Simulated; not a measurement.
Geometry optimisation, DFT PBE-D3(BJ), scalar-relativistic, plane waves, PAW.

Input file:

```yaml
crystal:
  lattice:
    - [-11.522859, 0.0, 0.0]
    - [0.0, -6.085649, 0.0]
    - [-2.001399, 0.0, 6.988258]
  atoms:
    - { symbol: Li, position: [0.4997956, 0.24999998, 0.00338862] }
    - { symbol: Li, position: [0.7778478, 0.24999998, 0.94374191] }
    - { symbol: Li, position: [0.16636278, 0.24999998, 0.66848683] }
    - { symbol: Li, position: [0.44484936, 0.24999998, 0.6118288] }
    - { symbol: Li, position: [0.83252188, 0.24999998, 0.33180469] }
    - { symbol: Mg, position: [0.11195763, 0.24999998, 0.27408129] }
    - { symbol: Li, position: [0.9997956, 0.0, 0.00338862] }
    - { symbol: Li, position: [0.2778478, 0.0, 0.94374191] }
    - { symbol: Li, position: [0.66636279, 0.0, 0.66848683] }
    - { symbol: Li, position: [0.94484937, 0.0, 0.6118288] }
    - { symbol: Li, position: [0.33252188, 0.0, 0.33180469] }
    - { symbol: Mg, position: [0.61195763, 0.0, 0.27408129] }
    - { symbol: Li, position: [0.4997956, 0.74999995, 0.00338862] }
    - { symbol: Li, position: [0.7778478, 0.74999995, 0.94374191] }
    - { symbol: Li, position: [0.16636278, 0.74999995, 0.66848683] }
    - { symbol: Li, position: [0.44484936, 0.74999995, 0.6118288] }
    - { symbol: Li, position: [0.83252188, 0.74999995, 0.33180469] }
    - { symbol: Mg, position: [0.11195763, 0.74999995, 0.27408129] }
    - { symbol: Li, position: [0.9997956, 0.49999997, 0.00338862] }
    - { symbol: Li, position: [0.2778478, 0.49999997, 0.94374191] }
    - { symbol: Li, position: [0.66636279, 0.49999997, 0.66848683] }
    - { symbol: Li, position: [0.94484937, 0.49999997, 0.6118288] }
    - { symbol: Li, position: [0.33252188, 0.49999997, 0.33180469] }
    - { symbol: Mg, position: [0.61195763, 0.49999997, 0.27408129] }
    - { symbol: H, position: [0.23332345, 0.74196456, 0.40880266] }
basis:
  ecutwfc: 420.0
kpoints:
  mp_grid: { grid: [2, 4, 3] }
hamiltonian:
  xc: pbe
  dispersion: d3bj
scf:
  occupations: { method: gaussian, width: 0.1 }
  lower_state_search: "off"
relax:
  f_tol: 0.03
  max_steps: 60
  adjacent_minimum: "off"
output:
  write_density: true
  write_potential: true
  elf: true
  volumetric_format: npy
```

Run as:

```bash
$ dft run input.yaml --threads 4 --pin off --max-ram 10240MiB --backend cpu --events-out ev --progress --plain --runs-dir out
```

Problem. Where does it end, and by what steps?

Solution. The run converged. Limits of this set-up: coarse k mesh, odd electron count without spin, a small cell, in which the defect meets its images, a typed lattice constant that wasn't relaxed here. After 4 steps the energy has fallen by 0.088 eV; H25 moved furthest, 0.26 Å.

```json
{"step": "0", "energy less start (eV)": "0.0000", "largest force component (eV/Å)": "0.350", "accepted": "yes"}
{"step": "1", "energy less start (eV)": "-0.0713", "largest force component (eV/Å)": "0.141", "accepted": "yes"}
{"step": "2", "energy less start (eV)": "-0.0836", "largest force component (eV/Å)": "0.060", "accepted": "yes"}
{"step": "3", "energy less start (eV)": "-0.0870", "largest force component (eV/Å)": "0.032", "accepted": "yes"}
{"step": "4", "energy less start (eV)": "-0.0882", "largest force component (eV/Å)": "0.006", "accepted": "yes"}
```

```xyz
25
Lattice="-11.5229 0.0000 0.0000 0.0000 -6.0856 0.0000 -2.0014 0.0000 6.9883" Properties=species:S:1:pos:R:3
Li -5.700 -1.520 0.070
Li -10.886 -1.519 6.593
Li -3.175 -1.519 4.705
Li -6.344 -1.520 4.241
Li -10.223 -1.520 2.331
Mg -1.810 -1.519 1.899
Li -11.572 0.039 0.015
Li -5.067 -0.018 6.540
Li -8.973 0.006 4.685
Li -12.084 0.002 4.268
Li -4.476 0.008 2.370
Mg -7.598 0.013 1.906
Li -5.694 -4.562 -0.002
Li -10.887 -4.562 6.588
Li -3.257 -4.562 4.616
Li -6.267 -4.562 4.213
Li -10.317 -4.563 2.351
Mg -1.973 -4.562 1.956
Li -11.571 -3.078 0.015
Li -5.067 -3.021 6.540
Li -8.973 -3.045 4.686
Li -12.084 -3.041 4.268
Li -4.477 -3.047 2.370
Mg -7.598 -3.052 1.906
H -3.755 -4.562 2.925
```

Whether the end is a true minimum wasn't checked by a vibrational analysis.

Time of the run: 30 s on 4 threads of Intel(R) Xeon(R) Platinum 8488C (Sapphire Rapids) (shared host), peak memory 1.4 GiB.
